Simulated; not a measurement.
# La3GdCl4O4 (Pmm2): the equilibrium volume

Aim: the volume at which the pressure of La3GdCl4O4 (Pmm2) vanishes.

Computed with an electronic-structure code (DFT PBEsol+U (U_eff = 6 eV on Gd 4f), scalar-relativistic, plane waves, PAW, unless a step's input says otherwise).

### Step 1. Starting point

It takes space group Pmm2 (No. 25, orthorhombic). The conventional cell has a = 4.109 Å, b = 8.217 Å, c = 6.974 Å, α = 90.00°, β = 90.00°, γ = 90.00°. Cl (site symmetry mm2) is surrounded by 4 La at 3.21 Å and 1 Gd at 3.24 Å and 2 O at 3.30 Å. Cl (site symmetry mm2) is surrounded by 5 La at 3.17 to 3.21 Å. Cl (site symmetry m) is surrounded by 3 La at 3.19 to 3.21 Å and 2 Gd at 3.23 Å and 3 O at 3.24 to 3.27 Å. Around Gd (site symmetry mm2) lie 4 O at 2.30 to 2.33 Å and 5 Cl at 3.23 to 3.24 Å. La (site symmetry mm2) has 4 O at 2.40 to 2.43 Å and 5 Cl at 3.17 to 3.21 Å in its first shell of neighbours. La (site symmetry m) has 4 O at 2.40 Å and 5 Cl at 3.19 to 3.21 Å in its first shell of neighbours. O (site symmetry mm2) has 2 Gd at 2.33 Å and 2 La at 2.40 Å in its first shell of neighbours. O (site symmetry mm2) is surrounded by 4 La at 2.40 Å. Only part of the 9 independent sites is listed.

Coordinates:

```xyz
12
Lattice="4.1095 0.0000 0.0000 0.0000 8.2170 0.0000 0.0000 0.0000 6.9738" Properties=species:S:1:pos:R:3 pbc="T T T"
Cl    0.0000    0.0000    2.5977
Cl    0.0000    4.1085    2.5646
Cl    2.0547    6.1856    4.4065
Cl    2.0547    2.0314    4.4065
Gd    0.0000    0.0000    5.8409
La    0.0000    4.1085    5.7343
La    2.0547    6.1761    1.2152
La    2.0547    2.0408    1.2152
O     2.0547    0.0000    6.9308
O     2.0547    4.1085    6.9727
O     0.0000    6.2056    6.9531
O     0.0000    2.0114    6.9531
```

The moments start at Gd 7.00 μB.

### Step 2. The first run (PBEsol+U, 4×2×4 mesh)

Contents of input.yaml:

```yaml
crystal:
  lattice:
    - [4.10947862, 0.0, 0.0]
    - [0.0, 8.21696363, 0.0]
    - [0.0, 0.0, 6.97382125]
  atoms:
    - { symbol: Cl, position: [0.0, 0.0, 0.372491] }
    - { symbol: Cl, position: [0.0, 0.5, 0.367744] }
    - { symbol: Cl, position: [0.5, 0.752783, 0.631861] }
    - { symbol: Cl, position: [0.5, 0.247217, 0.631861] }
    - { symbol: Gd, position: [0.0, 0.0, 0.837543], spin: 7.0 }
    - { symbol: La, position: [0.0, 0.5, 0.822265] }
    - { symbol: La, position: [0.5, 0.751632, 0.174253] }
    - { symbol: La, position: [0.5, 0.248368, 0.174253] }
    - { symbol: O, position: [0.5, 0.0, 0.993824] }
    - { symbol: O, position: [0.5, 0.5, 0.99984] }
    - { symbol: O, position: [0.0, 0.755214, 0.997032] }
    - { symbol: O, position: [0.0, 0.244786, 0.997032] }
basis:
  ecutwfc: 420
kpoints:
  mp_grid: { grid: [4, 2, 4] }
hamiltonian:
  xc: pbesol
  hubbard: { sites: [{ species: Gd, l: f, u_eff: 6.0 }] }
scf:
  occupations: { method: gaussian, width: 0.1 }
  lower_state_search: "off"
output:
  forces: true
  stress: true
  eigenvalues: true
  populations: true
  hubbard: { sites: [{ species: Gd, l: f }] }
magnetization:
  spin_polarized: true
```

Launch:

```
> dft run input.yaml --threads 8 --pin off --max-ram 14336MiB --backend cpu --events-out ev --progress --plain --runs-dir out
```

The log of the run:

```text
Warning: RAYON_NUM_THREADS=8 ignored (pool sized by the plan → 8); use --threads N
Cl: projections on atomic orbitals take those of the free atom [Ne] 3s2 3p5, of charge +0.00 (hamiltonian.pseudopotentials.projection_atoms); the dataset's partial waves leave at most 2.1e-7 of an orbital's norm unspanned inside its sphere
Gd: projections on atomic orbitals take those of the free atom [Kr 4d10] 4f7 5s2 5p6 5d1 6s2, of charge +0.00 (hamiltonian.pseudopotentials.projection_atoms); the dataset's partial waves leave at most 2.5e-4 of an orbital's norm unspanned inside its sphere
La: projections on atomic orbitals take those of the free atom [Kr 4d10] 4f0 5s2 5p6 5d1 6s2, of charge +0.00 (hamiltonian.pseudopotentials.projection_atoms); the dataset's partial waves leave at most 1.9e-5 of an orbital's norm unspanned inside its sphere
O: projections on atomic orbitals take those of the free atom [He] 2s2 2p4, of charge +0.00 (hamiltonian.pseudopotentials.projection_atoms); the dataset's partial waves leave at most 1.9e-8 of an orbital's norm unspanned inside its sphere
Engine: dft, aarch64-unknown-linux-gnu
Pseudopotentials: kind: paw
Pseudopotential: Cl, paw, valence charge 7, recommended cutoff 420 eV (normal), Cl.paw
Pseudopotential: Gd, paw, valence charge 18, recommended cutoff 420 eV (normal), Gd.paw
Pseudopotential: La, paw, valence charge 11, recommended cutoff 420 eV (normal), La.paw
Pseudopotential: O, paw, valence charge 6, recommended cutoff 420 eV (normal), O.paw
Functional definition: PBEsol
  exchange = pbesol_x
  correlation = pbesol_c
Crystal: 12 atoms, lattice volume = 235.488 Å³
Basis set: ecut = 420 eV, 4609 PW (Γ), exchange–correlation on 60×120×96 points (8 copies of the dense FFT grid, shifted against one another)
Bands: 67, of which v1, the nominal top of the filled ones, is band 52 counted from 1 (51 counted from 0)
Symmetry: 4 space group operations
Space group: Pmm2 (ITA 25), of the structure as read, at distance tolerance 6.2e-5 Å
Magnetic group: BNS 25.57 (UNI 155), of the structure as read, at distance tolerance 6.2e-5 Å
k-points: 18 of 32 (time reversal used)
Non-local potential: Cl, projectors of the file, l = 0: 2, l = 1: 2, l = 2: 2
Non-local potential: Gd, projectors of the file, l = 0: 3, l = 1: 2, l = 2: 2, l = 3: 3
Non-local potential: La, projectors of the file, l = 0: 3, l = 1: 2, l = 2: 2, l = 3: 3
Non-local potential: O, projectors of the file, l = 0: 2, l = 1: 2, l = 2: 1
PAW form: soft (Blöchl's): semilocal exchange-correlation on the pseudo side does not see the compensation charge
PAW frozen core: Cl, regenerated for the run's functional, and the local potential with it (the file was generated under x = pbe(κ = 0.804, μ = 0.2195149727645171), c = pbe(β = 0.06672455060314922))
PAW frozen core: Gd, regenerated for the run's functional, and the local potential with it (the file was generated under x = pbe(κ = 0.804, μ = 0.2195149727645171), c = pbe(β = 0.06672455060314922))
PAW frozen core: La, regenerated for the run's functional, and the local potential with it (the file was generated under x = pbe(κ = 0.804, μ = 0.2195149727645171), c = pbe(β = 0.06672455060314922))
PAW frozen core: O, regenerated for the run's functional, and the local potential with it (the file was generated under x = pbe(κ = 0.804, μ = 0.2195149727645171), c = pbe(β = 0.06672455060314922))
PAW one-centre angular grid: Cl, 110 points (default); XC on 64 Gauss nodes
PAW one-centre angular grid: Gd, 590 points (default); XC on 64 Gauss nodes
PAW one-centre angular grid: La, 590 points (default); XC on 64 Gauss nodes
PAW one-centre angular grid: O, 110 points (default); XC on 64 Gauss nodes
Initial density: superposition of atomic densities (chi_scale 0.1, normalization cell, long waves kept (reshape's long-wave potential 0.06 eV rms))
Starting moments: Σ|m| = 7 μB on 1 of 12 sites
Initial wavefunctions: pseudopotential atomic-orbital guess
Functional: x = pbesol(κ = 0.804, μ = 0.12345679012345678), c = pbesol(β = 0.046)
SCF iter   1: F=—  HF=-34229.888201 eV  |F-HF|=—  |Δ(HF+E_count)|=         —  Δρ=1.31e-1 (↑1.09e-1 ↓1.31e-1)  dr2=2.20e2  dr2_m=2.98e0  M=4.237 μB ∫|m|=4.347 μB  β_m=0.30  ethr=3.10e-3  ⟨swp⟩=4.5  Hψ=8201  notcnv=0
preconditioner: auto → Kerker (q_TF=auto, 2.377 Å⁻¹)  [metal: Δε(μ)=0.003 eV  Ē_g=9.722 eV  σ=0.100 eV  W_gap=0.02  n_scr=60 (ndim 8)  ℏωp=23.2 eV  f_vac=0.000  D(μ)=36.83/eV (n_scr^D=596)]
spin=Collinear: Kerker preconditioning applied to the charge; magnetization (m = ρ↑ − ρ↓) channel mixes plain (no charge-response kernel on spin).
SCF iter   2: F=—  HF=-34243.257458 eV  |F-HF|=—  |Δ(HF+E_count)|=    1.34e1  Δρ=3.42e-1 (↑3.42e-1 ↓1.57e-1)  dr2=7.88e2  dr2_m=2.25e1  M=0.651 μB ∫|m|=1.013 μB  β_m=0.30  ethr=3.10e-3  ⟨swp⟩=5.2  Hψ=8084  notcnv=0  defer=2
SCF iter   3: F=—  HF=-34222.466647 eV  |F-HF|=—  |Δ(HF+E_count)|=    2.08e1  Δρ=1.37e-1 (↑1.22e-1 ↓1.37e-1)  dr2=7.13e0  dr2_m=3.59e1  M=7.000 μB ∫|m|=7.157 μB  β_m=1.00  ethr=3.10e-3  ⟨swp⟩=6.6  Hψ=6095  notcnv=2  defer=19
SCF iter   4: F=—  HF=-34216.942474 eV  |F-HF|=—  |Δ(HF+E_count)|=    5.52e0  Δρ=1.69e-2 (↑1.37e-2 ↓1.69e-2)  dr2=4.61e0  dr2_m=1.57e-1  M=7.000 μB ∫|m|=7.134 μB  β_m=1.00  ethr=3.10e-3  ⟨swp⟩=4.4  Hψ=6344  notcnv=0  defer=258
SCF iter   5: F=—  HF=-34221.800678 eV  |F-HF|=—  |Δ(HF+E_count)|=    4.86e0  Δρ=1.03e-2 (↑1.03e-2 ↓7.62e-3)  dr2=1.73e0  dr2_m=9.92e-3  M=7.000 μB ∫|m|=7.072 μB  β_m=0.30  ethr=3.10e-3  ⟨swp⟩=5.2  Hψ=4916  notcnv=0  defer=268
Mixer restart at iter 5: flushing history
spin-set hold released at iteration 5 (site moments contracting): the magnetisation degrees of freedom join the quasi-Newton model from the next iteration; the mixer history was flushed
SCF iter   6: F=—  HF=-34223.976077 eV  |F-HF|=—  |Δ(HF+E_count)|=    2.18e0  Δρ=5.36e-3 (↑5.36e-3 ↓4.57e-3)  dr2=1.14e0  dr2_m=2.30e-3  M=7.000 μB ∫|m|=7.111 μB  β_m=0.59  ethr=1.68e-3  ⟨swp⟩=4.4  Hψ=5394  notcnv=0  defer=267
SCF iter   7: F=—  HF=-34226.139732 eV  |F-HF|=—  |Δ(HF+E_count)|=    2.16e0  Δρ=4.77e-3 (↑4.01e-3 ↓4.77e-3)  dr2=5.59e-1  dr2_m=1.29e-3  M=7.000 μB ∫|m|=7.120 μB  β_m=0.54  ethr=1.11e-3  ⟨swp⟩=6.0  Hψ=7273  notcnv=0  defer=133
SCF iter   8: F=—  HF=-34226.049861 eV  |F-HF|=—  |Δ(HF+E_count)|=   8.99e-2  Δρ=2.42e-3 (↑2.25e-3 ↓2.42e-3)  dr2=3.45e-1  dr2_m=2.34e-3  M=7.000 μB ∫|m|=7.119 μB  β_m=0.77  ethr=5.42e-4  ⟨swp⟩=5.3  Hψ=5969  notcnv=0  defer=193
SCF iter   9: F=—  HF=-34225.967311 eV  |F-HF|=—  |Δ(HF+E_count)|=   8.26e-2  Δρ=2.24e-3 (↑1.94e-3 ↓2.24e-3)  dr2=6.05e-2  dr2_m=1.25e-3  M=7.000 μB ∫|m|=7.119 μB  β_m=0.69  ethr=3.34e-4  ⟨swp⟩=5.2  Hψ=5030  notcnv=0  defer=190
SCF iter  10: F=—  HF=-34225.946363 eV  |F-HF|=—  |Δ(HF+E_count)|=   2.09e-2  Δρ=1.69e-3 (↑9.38e-4 ↓1.69e-3)  dr2=9.77e-3  dr2_m=2.44e-3  M=7.000 μB ∫|m|=7.121 μB  β_m=0.70  ethr=5.87e-5  ⟨swp⟩=4.2  Hψ=4864  notcnv=0  defer=190
SCF iter  11: F=—  HF=-34225.945083 eV  |F-HF|=—  |Δ(HF+E_count)|=   1.28e-3  Δρ=6.25e-4 (↑4.37e-4 ↓6.25e-4)  dr2=1.15e-3  dr2_m=4.86e-4  M=7.000 μB ∫|m|=7.123 μB  β_m=0.85  ethr=9.48e-6  ⟨swp⟩=2.1  Hψ=3809  notcnv=0  defer=187
SCF iter  12: F=—  HF=-34225.945288 eV  |F-HF|=—  |Δ(HF+E_count)|=   2.05e-4  Δρ=9.08e-5 (↑9.08e-5 ↓8.75e-5)  dr2=1.10e-4  dr2_m=7.69e-7  M=7.000 μB ∫|m|=7.124 μB  β_m=0.92  ethr=1.11e-6  ⟨swp⟩=2.2  Hψ=4317  notcnv=0  defer=187
SCF iter  13: F=—  HF=-34225.945317 eV  |F-HF|=—  |Δ(HF+E_count)|=   2.90e-5  Δρ=9.13e-5 (↑9.13e-5 ↓9.06e-5)  dr2=6.75e-5  dr2_m=1.18e-7  M=7.000 μB ∫|m|=7.125 μB  β_m=0.81  ethr=1.06e-7  ⟨swp⟩=2.0  Hψ=4072  notcnv=0  defer=187
SCF iter  14: F=—  HF=-34225.945486 eV  |F-HF|=—  |Δ(HF+E_count)|=   1.70e-4  Δρ=2.58e-5 (↑2.58e-5 ↓2.51e-5)  dr2=6.95e-6  dr2_m=2.97e-8  M=7.000 μB ∫|m|=7.125 μB  β_m=0.83  ethr=6.55e-8  ⟨swp⟩=2.0  Hψ=3881  notcnv=0  defer=187
SCF iter  15: F=—  HF=-34225.945486 eV  |F-HF|=—  |Δ(HF+E_count)|=   5.29e-7  Δρ=5.38e-6 (↑5.38e-6 ↓4.77e-6)  dr2=5.01e-7  dr2_m=3.46e-9  M=7.000 μB ∫|m|=7.125 μB  β_m=0.92  ethr=6.74e-9  ⟨swp⟩=2.0  Hψ=3750  notcnv=0  defer=187
SCF iter  16: F=—  HF=-34225.945486 eV  |F-HF|=—  |Δ(HF+E_count)|=   5.23e-8  Δρ=1.94e-6 (↑1.94e-6 ↓1.90e-6)  dr2=1.18e-7  dr2_m=2.45e-10  M=7.000 μB ∫|m|=7.125 μB  β_m=0.96  ethr=4.86e-10  ⟨swp⟩=2.0  Hψ=4066  notcnv=0  defer=187
iter 17 met the thresholds in force, and the SCF goes on: an eigenvalue changes by 0.11 meV, over its tolerance of 0.07 meV (output.eigenvalues, Limitations)
SCF iter  17: F=-34225.945486 eV  HF=-34225.945486 eV  |F-HF|=6.05e-8  |Δ(HF+E_count)|=   7.45e-9  Δρ=2.61e-6 (↑2.61e-6 ↓2.61e-6)  dr2=7.18e-8  dr2_m=1.26e-11  M=7.000 μB ∫|m|=7.125 μB  β_m=0.79  ethr=9.71e-11  ⟨swp⟩=19.7  Hψ=16097  notcnv=0
SCF iter  18: F=-34225.945486 eV  HF=-34225.945486 eV  |F-HF|=2.04e-8  |Δ(HF+E_count)|=   1.19e-8  Δρ=8.15e-7 (↑8.15e-7 ↓7.70e-7)  dr2=2.50e-8  dr2_m=2.71e-11  M=7.000 μB ∫|m|=7.125 μB  ethr=6.97e-11  ⟨swp⟩=2.0  Hψ=6931  notcnv=0
SCF 1 converged in 18 iterations: F = -34225.945486 eV  dr2 = 2.50e-8
SCF converged after 18 iterations
an eigenvalue changed by more than its tolerance at an iteration that met the thresholds in force, so the SCF went on 1 time: the last check found none over its tolerance
Magnetization: 7.0000 μB (55.0000 up, 48.0000 down)
Absolute magnetization: 7.1248 μB (∫|ρ↑−ρ↓|, with the PAW one-centre terms)
Spin contamination: 0.0082 ħ² per cell (⟨S²⟩ above its minimum at these occupations)
Per-site moments (μB) at R_I (Å): [(-0.0032208243221347487, 1.323744893671037), (-0.0005297223260813244, 1.307521135953141), (-0.0037638838308411667, 1.3164072937466953), (-0.003763883830841772, 1.3164072937466953), (6.860888144730068, 0.9481055333555838), (-0.0002614769699499805, 0.9896157429884532), (6.980846970883051e-5, 0.988990405797065), (6.9808469708727e-5, 0.988990405797065), (-0.018446945647231296, 0.9594312663435327), (2.5601467229116478e-5, 0.989538179259894), (-0.010211579554870887, 0.9481055333555838), (-0.010211579554871645, 0.948105533355584)]
Free energy (F): -34225.945486 eV
Harris-Foulkes:  -34225.945486 eV  (|F-HF|=2.04e-8)
Internal energy: -34225.945486 eV  (E = F + TS)
E sigma→0 (E₀):  -34225.945486 eV
Fermi energy:    9.431509 eV
--- Per-component energies (eV) ---
  E_band       = -196.603408
  E_kinetic    = 2317.939960
  E_local      = -6432.622417  (includes V_loc(G=0)·N_el)
  E_nonlocal   = 891.781354
  E_hartree    = 2518.698369
  E_xc         = -1364.666353
  E_vxc        = -1557.102487  (∫ρ·V_xc dr)
  E_hubbard    = 0.142808  (on-site DFT+U / exact-exchange correction)
  E_vhub       = -20.832790  (the Hubbard potential's part of the band-sum identity)
  E_paw        = -25509.804583  (= ΣΔE_a)
  E_vpaw       = -433.173956  (= ΣTr[D̂ρ^β])
  E_aug_tail   = 0.010089  (compensation charges beyond the density's cutoff)
  E_ewald      = -6649.049291
  E_core_change = 1.624579  (= ΣΔE_core)
  E_smearing   = -0.000000  (= −TS)
  E_closure    = 0.000000  (closes the sum)
  Σ components = -34225.945486   (vs F -34225.945486, Δ=0.00e0)
--- Forces (eV/Å), atoms counted from 1 ---
  atom   1  Cl     0.00000000    -0.00000000    -0.01607116
  atom   2  Cl     0.00000000    -0.00000000    -0.04635673
  atom   3  Cl     0.00000000     0.01378380     0.03125664
  atom   4  Cl     0.00000000    -0.01378380     0.03125664
  atom   5  Gd     0.00000000     0.00000000     0.37861837
  atom   6  La     0.00000000     0.00000000     0.33573019
  atom   7  La     0.00000000     0.01027117    -0.36787129
  atom   8  La     0.00000000    -0.01027117    -0.36787129
  atom   9  O      0.00000000     0.00000000     0.03861381
  atom  10  O      0.00000000    -0.00000000    -0.03206749
  atom  11  O      0.00000000     0.01871805     0.00745337
  atom  12  O      0.00000000    -0.01871805     0.00745337
  max |Σ_I F_I| component: 1.44e-4 eV/Å
--- Stress (GPa, compression-positive) ---
       -5.136871      -0.000000      -0.000000
       -0.000000      -5.135816      -0.000000
       -0.000000      -0.000000      -4.593293
  P = ⅓ Tr σ = -4.9553 GPa (-49.553 kbar)
--- Band table (eV; the first three rows and the last of 36) ---
  k-point 0 ↑: bands = ["-35.5438", "-22.4885", "-22.3549", "-22.3499", "-13.1478", "-13.1110", "-12.8561", "-9.2919", "-8.8256", "-8.6590", "-7.9444", "-6.5146", "-6.4534", "-6.3604", "-6.2668", "-6.0891", "-6.0482", "-5.9565", "-5.8227", "-5.4739", "-5.4425", "-5.1018", "-4.7209", "-4.5031", "1.7605", "1.7650", "1.7725", "1.7897", "1.8014", "1.8224", "1.8229", "4.5155", "4.6415", "4.6841", "5.1666", "5.1750", "5.1967", "5.3868", "5.4626", "5.6028", "5.7416", "5.7938", "5.8721", "5.9787", "6.1109", "6.1574", "6.2119", "6.2352", "6.2539", "6.3312", "6.8811", "6.9760", "7.0133", "7.4111", "7.4147", "11.4337", "12.0240", "12.1595", "12.1616", "12.1706", "12.2401", "12.3123", "12.3452", "12.3696", "12.3773", "12.3806", "12.4072"]
  k-point 1 ↑: bands = ["-35.5438", "-22.4878", "-22.3548", "-22.3507", "-13.1481", "-13.1114", "-12.8561", "-9.2972", "-8.8269", "-8.6680", "-7.9444", "-6.6540", "-6.3591", "-6.2642", "-6.1992", "-6.0835", "-6.0481", "-5.9594", "-5.7856", "-5.6757", "-5.4649", "-4.9476", "-4.7551", "-4.5131", "1.7647", "1.7655", "1.7728", "1.7899", "1.7997", "1.8223", "1.8226", "4.2577", "4.5819", "4.6513", "5.1978", "5.2290", "5.3798", "5.3972", "5.4369", "5.5098", "5.5110", "5.6021", "5.6428", "5.6820", "6.2438", "6.3767", "6.4319", "6.4561", "6.4669", "6.6027", "6.8133", "6.9291", "6.9981", "7.3345", "7.3411", "11.5613", "12.0577", "12.1507", "12.1567", "12.1814", "12.2635", "12.3033", "12.3275", "12.3585", "12.3870", "12.3891", "12.3902"]
  k-point 2 ↑: bands = ["-35.5438", "-22.4870", "-22.3548", "-22.3514", "-13.1485", "-13.1118", "-12.8560", "-9.3019", "-8.8292", "-8.6768", "-7.9444", "-6.7124", "-6.2615", "-6.2181", "-6.1608", "-6.0480", "-6.0171", "-5.9624", "-5.9582", "-5.6914", "-5.4497", "-4.8518", "-4.8286", "-4.5047", "1.7659", "1.7690", "1.7731", "1.7902", "1.7979", "1.8221", "1.8223", "4.0471", "4.5718", "4.6674", "5.1642", "5.2178", "5.3443", "5.3449", "5.3755", "5.3846", "5.4363", "5.4926", "5.5088", "5.9222", "6.3352", "6.4584", "6.5623", "6.5998", "6.6410", "6.6575", "6.7522", "6.9563", "7.0300", "7.2249", "7.2397", "11.7388", "11.9876", "12.1530", "12.1614", "12.1848", "12.3022", "12.3104", "12.3200", "12.3459", "12.3645", "12.3772", "12.3892"]
  k-point 17 ↓: bands = ["-32.4735", "-22.4021", "-22.3357", "-22.3334", "-11.4298", "-11.1708", "-11.0028", "-9.4834", "-9.1555", "-8.7172", "-8.0120", "-6.4973", "-6.4087", "-6.3681", "-6.2863", "-6.0642", "-5.9280", "-5.7198", "-5.6307", "-5.6137", "-4.9853", "-4.6266", "-4.5029", "-4.3192", "4.0835", "4.2317", "4.2450", "4.2501", "5.2112", "5.2744", "5.3757", "5.3761", "5.8752", "5.9693", "6.0501", "6.0688", "6.0759", "6.2182", "6.2869", "6.3383", "6.4998", "6.7448", "6.8099", "6.8179", "6.9215", "6.9432", "6.9560", "6.9866", "12.1870", "12.2250", "12.2304", "12.2591", "12.2601", "12.2958", "12.3196", "12.3497", "12.3740", "12.3848", "12.4250", "12.4604", "12.4650", "12.5108", "12.5505", "12.5551", "12.6159", "12.6254", "12.6549"]
Occupation matrices written to <dir>
--- Löwdin populations: 12 sites ---
  site symbol       q [e]    m [muB]
     0     Cl      7.3028    -0.0036
     1     Cl      7.2842    -0.0005
     2     Cl      7.3157    -0.0039
     3     Cl      7.3157    -0.0039
     4     Gd     16.9748     7.0418
     5     La     10.1396    -0.0005
     6     La     10.1561     0.0004
     7     La     10.1561     0.0004
     8      O      6.5563    -0.0166
     9      O      6.5058     0.0000
    10      O      6.5319    -0.0091
    11      O      6.5319    -0.0091
  spilling = 0.002223 (of n_electrons = 103.000000)
--- Occupation matrices: 1 shell (run DFT+U table (all-electron-ortho-atomic); ε = 5.27e-5) ---
  Gd4 f_4F: site group C2v (mm2)
  Gd4 f_4F up     Tr n = 6.9958  λ = 0.998 0.999 0.999 0.999 1.000 1.000 1.000  [z(x2-y2) 1.00 A1(1.00) | z3 1.00 A1(1.00) | 2× x(x2-3y2) 0.48 B1(0.50) | 3× xyz 0.33 B1(0.33)]
  Gd4 f_4F dn     Tr n = 0.0437  λ = 0.003 0.003 0.005 0.005 0.008 0.008 0.011  [xz2 0.92 B1(1.00) | yz2 0.92 B2(1.00) | xyz 1.00 A2(1.00) | z3 1.00 A1(1.00) | y(3x2-y2) 0.92 B2(1.00) | x(x2-3y2) 0.92 B1(1.00) | z(x2-y2) 1.00 A1(1.00)]
  Tr n, λ and their labels are of the run-group-symmetrised matrices; stabiliser: 4 of 8 elements of G0×{1,Θ} (closed), max defect 3.6e-15 at τ = 1.1e-5
```

Run time: 20 s. Hardware: 8 threads of Arm Neoverse V1, shared host; peak memory 1.5 GiB.

Result: volume 19.624 Å³/atom, pressure -4.96 GPa, mesh gap 4.00 eV, spin moments in the atoms' spheres Gd 6.86 μB.

(Continued in part 2 of 2.)
